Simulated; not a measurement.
# C₂H₉NOSi₂: one molecule under many settings, part 2 of 2

Gaussian basis; the settings change from run to run. The steps go on from the part before.

**8. PBE0/pcseg-2**

Set apart from the defaults: atoms shaken by 0.15 Å, D4 dispersion, high accuracy.

in.yaml reads:

```yaml
crystal:
  periodic: [false, false, false]
  atoms:
    - {symbol: C, position_ang: [1.331518, -0.341181, -1.454230]}
    - {symbol: C, position_ang: [0.467617, -1.197019, -1.410324]}
    - {symbol: Si, position_ang: [-1.174749, -0.157744, -0.808962]}
    - {symbol: N, position_ang: [-0.843531, 0.998671, 0.333763]}
    - {symbol: Si, position_ang: [-0.083223, 1.006212, 1.750580]}
    - {symbol: O, position_ang: [1.433452, 0.681084, 2.007142]}
    - {symbol: H, position_ang: [1.789818, 0.344736, -1.078019]}
    - {symbol: H, position_ang: [2.296843, -0.881741, -2.066519]}
    - {symbol: H, position_ang: [0.243201, -1.830275, -2.347862]}
    - {symbol: H, position_ang: [-1.811363, -1.619049, 0.255518]}
    - {symbol: H, position_ang: [-2.097962, -0.226055, -1.708714]}
    - {symbol: H, position_ang: [-0.825288, 1.673991, -0.231651]}
    - {symbol: H, position_ang: [-0.567957, 1.760336, 2.847313]}
    - {symbol: H, position_ang: [-0.848826, -0.539235, 2.604985]}
    - {symbol: H, position_ang: [1.709363, -0.060869, 1.887283]}
basis:
  gaussian: {orbitals: pcseg-2}
hamiltonian: {xc: {name: PBE0}, dispersion: d4}
accuracy: high
```

Run with:

```sh
$ dft run in.yaml --threads 2 --pin off --events-out ev --progress --plain --max-ram 32768MiB --backend cuda --devices 0, --max-vram 18GiB
```

The program printed:

```text
Functional definition: PBE0
  name "PBE0"
  cite "Adamo & Barone, J. Chem. Phys. 110, 6158 (1999) doi:10.1063/1.478522"
  cite "Perdew, Burke & Ernzerhof, Phys. Rev. Lett. 77, 3865 (1996) doi:10.1103/PhysRevLett.77.3865"
  parent pbe
  parameter a = 0.25
  parameter kappa = 0.804
  parameter beta = 0.06672455060314922
  exchange = (1 - a)*pbe_x(kappa = kappa, mu = beta*pi^2/3) + a*exact_x
  correlation = pbe_c(beta = beta)
5861 factors; integrals over basis functions are off by at most 2.2e-8 eV
mean field evaluation 1: about -21478.1271 eV, gradient 9.7e1 eV
mean field evaluation 2: about -21462.4402 eV, gradient 1.3e2 eV
mean field evaluation 4: about -21495.5388 eV, gradient 4.9e0 eV
mean field evaluation 8: about -21495.8874 eV, gradient 6.2e-1 eV
mean field evaluation 16: about -21495.8884 eV, gradient 3.7e-4 eV
mean field -21495.88836020 eV, -789.9593268008 hartree, gradient 4.0e-8 eV, S^2 0.000000; 0 other end points of the search recorded, 0 dependent functions left out
reference -21495.88836427 eV, -789.9593269504 hartree; 32, 32 occupied and 282, 282 virtual orbitals, 5861 factors
Total energy: -21496.27431989 eV, -789.9735105579 hartree
```

Wall time 13 s (1 × H100 (card shared with other runs) with 2 threads of AMD EPYC 7R13, shared host); peak host memory 1.4 GiB.

**9. r2SCANh/aug-cc-pVDZ**

Set apart from the defaults: multiplicity 3, atoms shaken by 0.15 Å, D3(BJ) dispersion.

in.yaml reads:

```yaml
crystal:
  periodic: [false, false, false]
  atoms:
    - {symbol: C, position_ang: [1.170782, -0.581290, -1.557401]}
    - {symbol: C, position_ang: [0.264188, -0.877634, -1.735672]}
    - {symbol: Si, position_ang: [-1.554167, -0.370143, -0.624934]}
    - {symbol: N, position_ang: [-0.898846, 0.825959, -0.074280]}
    - {symbol: Si, position_ang: [-0.374007, 0.870598, 1.793381]}
    - {symbol: O, position_ang: [1.561718, 0.835389, 2.063348]}
    - {symbol: H, position_ang: [1.740191, 0.545080, -1.082011]}
    - {symbol: H, position_ang: [1.903588, -0.840748, -2.210632]}
    - {symbol: H, position_ang: [0.061440, -2.152687, -2.109424]}
    - {symbol: H, position_ang: [-1.780037, -1.505155, 0.005540]}
    - {symbol: H, position_ang: [-2.397264, 0.019313, -1.736433]}
    - {symbol: H, position_ang: [-0.631470, 1.793387, -0.082875]}
    - {symbol: H, position_ang: [-0.574989, 2.043047, 2.734753]}
    - {symbol: H, position_ang: [-0.672518, -0.365011, 2.479940]}
    - {symbol: H, position_ang: [1.679169, -0.026866, 1.641058]}
basis:
  gaussian: {orbitals: aug-cc-pVDZ}
magnetization: {spin_polarized: true, initial_magnetization: 2}
hamiltonian: {xc: {name: r2SCANh}, dispersion: d3bj}
output: {forces: true}
```

Run with:

```sh
$ dft run in.yaml --threads 2 --pin off --events-out ev --progress --plain --max-ram 32768MiB --backend cpu
```

The program printed, shortened:

```text
Warning: the engine holds no damping parameters fitted to this dispersion correction and functional, so the run takes those fitted to r2scanh beside the three-body term, which d3bj leaves out (hamiltonian.dispersion, under Limitations)
Functional definition: r2SCANh
  name "r2SCANh"
  cite "Bursch, Neugebauer, Ehlert & Grimme, J. Chem. Phys. 156, 134105 (2022) doi:10.1063/5.0086040"
  cite "Furness, Kaplan, Ning, Perdew & Sun, J. Phys. Chem. Lett. 11, 8208 (2020) doi:10.1021/acs.jpclett.0c02405"
  cite "Furness, Kaplan, Ning, Perdew & Sun, J. Phys. Chem. Lett. 11, 9248 (2020) doi:10.1021/acs.jpclett.0c03077"
  parent r2scan
[...]
2236 factors; integrals over basis functions are off by at most 8.3e-4 eV
[...]
mean field -21491.38647137 eV, -789.7938854379 hartree, gradient 1.4e-5 eV, S^2 2.013390; 10 other end points of the search recorded, 0 dependent functions left out
[...]
reference -21491.38652846 eV, -789.7938875360 hartree; 33, 31 occupied and 194, 196 virtual orbitals, 2236 factors
[...]
Atom 4 at    -0.374007     0.870598     1.793381 Å, force     4.461468     0.741040     0.487056 eV/Å
Atom 5 at     1.561718     0.835389     2.063348 Å, force    -3.619341    -0.231288    -0.883035 eV/Å
Atom 6 at     1.740191     0.545080    -1.082011 Å, force    -0.639725    -1.150018     0.185230 eV/Å
Atom 7 at     1.903588    -0.840748    -2.210632 Å, force     3.700844    -0.962967    -1.721497 eV/Å
Atom 8 at     0.061440    -2.152687    -2.109424 Å, force    -0.848445     1.074866     0.118737 eV/Å
Atom 9 at    -1.780037    -1.505155     0.005540 Å, force    -0.803779    -3.524784     2.452902 eV/Å
Atom 10 at    -2.397264     0.019313    -1.736433 Å, force    -0.940915    -0.357543    -0.582871 eV/Å
Atom 11 at    -0.631470     1.793387    -0.082875 Å, force    -0.148630     0.691999    -1.617677 eV/Å
Atom 12 at    -0.574989     2.043047     2.734753 Å, force    -0.681847    -0.156245    -0.742570 eV/Å
Atom 13 at    -0.672518    -0.365011     2.479940 Å, force    -0.800008    -0.872573    -0.005498 eV/Å
Atom 14 at     1.679169    -0.026866     1.641058 Å, force     0.739691    -0.045531     0.047244 eV/Å
Dipole moment:    -0.671088    -0.066126    -0.067222 e Å
```

It took 2.1 min on 2 threads of AMD EPYC 7R13, shared host; peak memory 1.5 GiB.

Largest force 61.338 eV/Å, dipole 3.26 D, ⟨S²⟩ 2.013.

**10. r2SCAN0/STO-3G**

This run has atoms shaken by 0.15 Å, D3(BJ) with three-body dispersion.

in.yaml reads:

```yaml
crystal:
  periodic: [false, false, false]
  atoms:
    - {symbol: C, position_ang: [1.319869, -0.535055, -1.312997]}
    - {symbol: C, position_ang: [0.121006, -1.029699, -1.764598]}
    - {symbol: Si, position_ang: [-1.346147, -0.620846, -0.673876]}
    - {symbol: N, position_ang: [-0.873692, 0.772545, 0.499744]}
    - {symbol: Si, position_ang: [-0.221700, 0.949121, 1.953375]}
    - {symbol: O, position_ang: [1.539219, 0.750691, 2.046095]}
    - {symbol: H, position_ang: [1.538902, 0.513487, -1.049453]}
    - {symbol: H, position_ang: [2.047893, -0.667782, -2.267396]}
    - {symbol: H, position_ang: [0.089388, -1.880176, -2.345778]}
    - {symbol: H, position_ang: [-1.769960, -1.704967, 0.155141]}
    - {symbol: H, position_ang: [-2.320446, -0.264437, -1.685699]}
    - {symbol: H, position_ang: [-0.691519, 2.008068, -0.061275]}
    - {symbol: H, position_ang: [-0.470202, 1.879423, 2.570501]}
    - {symbol: H, position_ang: [-0.673616, -0.634345, 2.471889]}
    - {symbol: H, position_ang: [1.683219, -0.237374, 1.716402]}
basis:
  gaussian: {orbitals: STO-3G}
hamiltonian: {xc: {name: r2SCAN0}, dispersion: d3bjatm}
output: {forces: true}
```

The command is unchanged.

The program printed, shortened:

```text
Functional definition: r2SCAN0
  name "r2SCAN0"
  cite "Bursch, Neugebauer, Ehlert & Grimme, J. Chem. Phys. 156, 134105 (2022) doi:10.1063/5.0086040"
  cite "Furness, Kaplan, Ning, Perdew & Sun, J. Phys. Chem. Lett. 11, 8208 (2020) doi:10.1021/acs.jpclett.0c02405"
  cite "Furness, Kaplan, Ning, Perdew & Sun, J. Phys. Chem. Lett. 11, 9248 (2020) doi:10.1021/acs.jpclett.0c03077"
  parent r2scan
[...]
602 factors; integrals over basis functions are off by at most 3.6e-5 eV
[...]
mean field -21245.82748563 eV, -780.7697591577 hartree, gradient 4.9e-5 eV, S^2 0.000000; 0 other end points of the search recorded, 0 dependent functions left out
[...]
reference -21245.82749177 eV, -780.7697593834 hartree; 32, 32 occupied and 15, 15 virtual orbitals, 602 factors
Total energy: -21245.96688686 eV, -780.7748820585 hartree
[...]
Atom 5 at     1.539219     0.750691     2.046095 Å, force    -1.201757    -0.942922    -0.597725 eV/Å
Atom 6 at     1.538902     0.513487    -1.049453 Å, force    -0.922543    -0.571257     1.753415 eV/Å
Atom 7 at     2.047893    -0.667782    -2.267396 Å, force    -0.654564    -0.623282     3.420466 eV/Å
Atom 8 at     0.089388    -1.880176    -2.345778 Å, force     0.124228    -2.304077    -2.135905 eV/Å
Atom 9 at    -1.769960    -1.704967     0.155141 Å, force    -0.107636    -0.237639     0.143371 eV/Å
Atom 10 at    -2.320446    -0.264437    -1.685699 Å, force    -0.428112     0.255673     0.730890 eV/Å
Atom 11 at    -0.691519     2.008068    -0.061275 Å, force    -1.219640    -6.347532     1.863341 eV/Å
Atom 12 at    -0.470202     1.879423     2.570501 Å, force    -3.384077    11.973102     7.641343 eV/Å
Atom 13 at    -0.673616    -0.634345     2.471889 Å, force     0.734595     3.994401    -0.372411 eV/Å
Atom 14 at     1.683219    -0.237374     1.716402 Å, force    -0.452772     1.914236     0.489100 eV/Å
Dipole moment:    -0.324994    -0.020407    -0.312243 e Å
```

It took 2.9 s on 2 threads of AMD EPYC 7R13, shared host.

Largest force 19.462 eV/Å, dipole 2.17 D.

**11. The runs in one table**

| level | charge | multiplicity | geometry | functions | energy (eV) | time |
| --- | --- | --- | --- | --- | --- | --- |
| B97M-V/cc-pVTZ-DK | 0 | 3 | relaxed | 314 | -21544.438 | 28 s |
| r2SCAN/STO-3G | 0 | 1 | scaled | 47 | -21247.948 | 1.9 s |
| SVWN5/cc-pVTZ | 0 | 1 | shaken | 314 | -21406.848 | 4.7 s |
| HSE06/def2-TZVPP | -1 | 2 | shaken | 334 | -21495.871 | 12 s |
| B97/cc-pVTZ | 0 | 1 | shaken | 314 | -21505.864 | 8 s |
| wB97X/6-31G* | 1 | 2 | relaxed | 116 | -21502.115 | 31 s |
| PBE0/pcseg-2 | 0 | 1 | shaken | 314 | -21496.274 | 13 s |
| r2SCANh/aug-cc-pVDZ | 0 | 3 | shaken | 227 | -21491.512 | 2.1 min |
| r2SCAN0/STO-3G | 0 | 1 | shaken | 47 | -21245.967 | 2.9 s |

**12. Outcome**

The summary covers parts 1 to 2.

| quantity | value |
| --- | --- |
| runs | 9 |
| quickest | r2SCAN/STO-3G, 1.9 s |
| slowest | r2SCANh/aug-cc-pVDZ, 2.1 min |

What this shows: The runs differ in state or geometry as well as level, so their energies can't be set against each other. Run time spans a factor of 68, from r2SCAN/STO-3G to r2SCANh/aug-cc-pVDZ. The jobs differ in tasks and options as well as level.
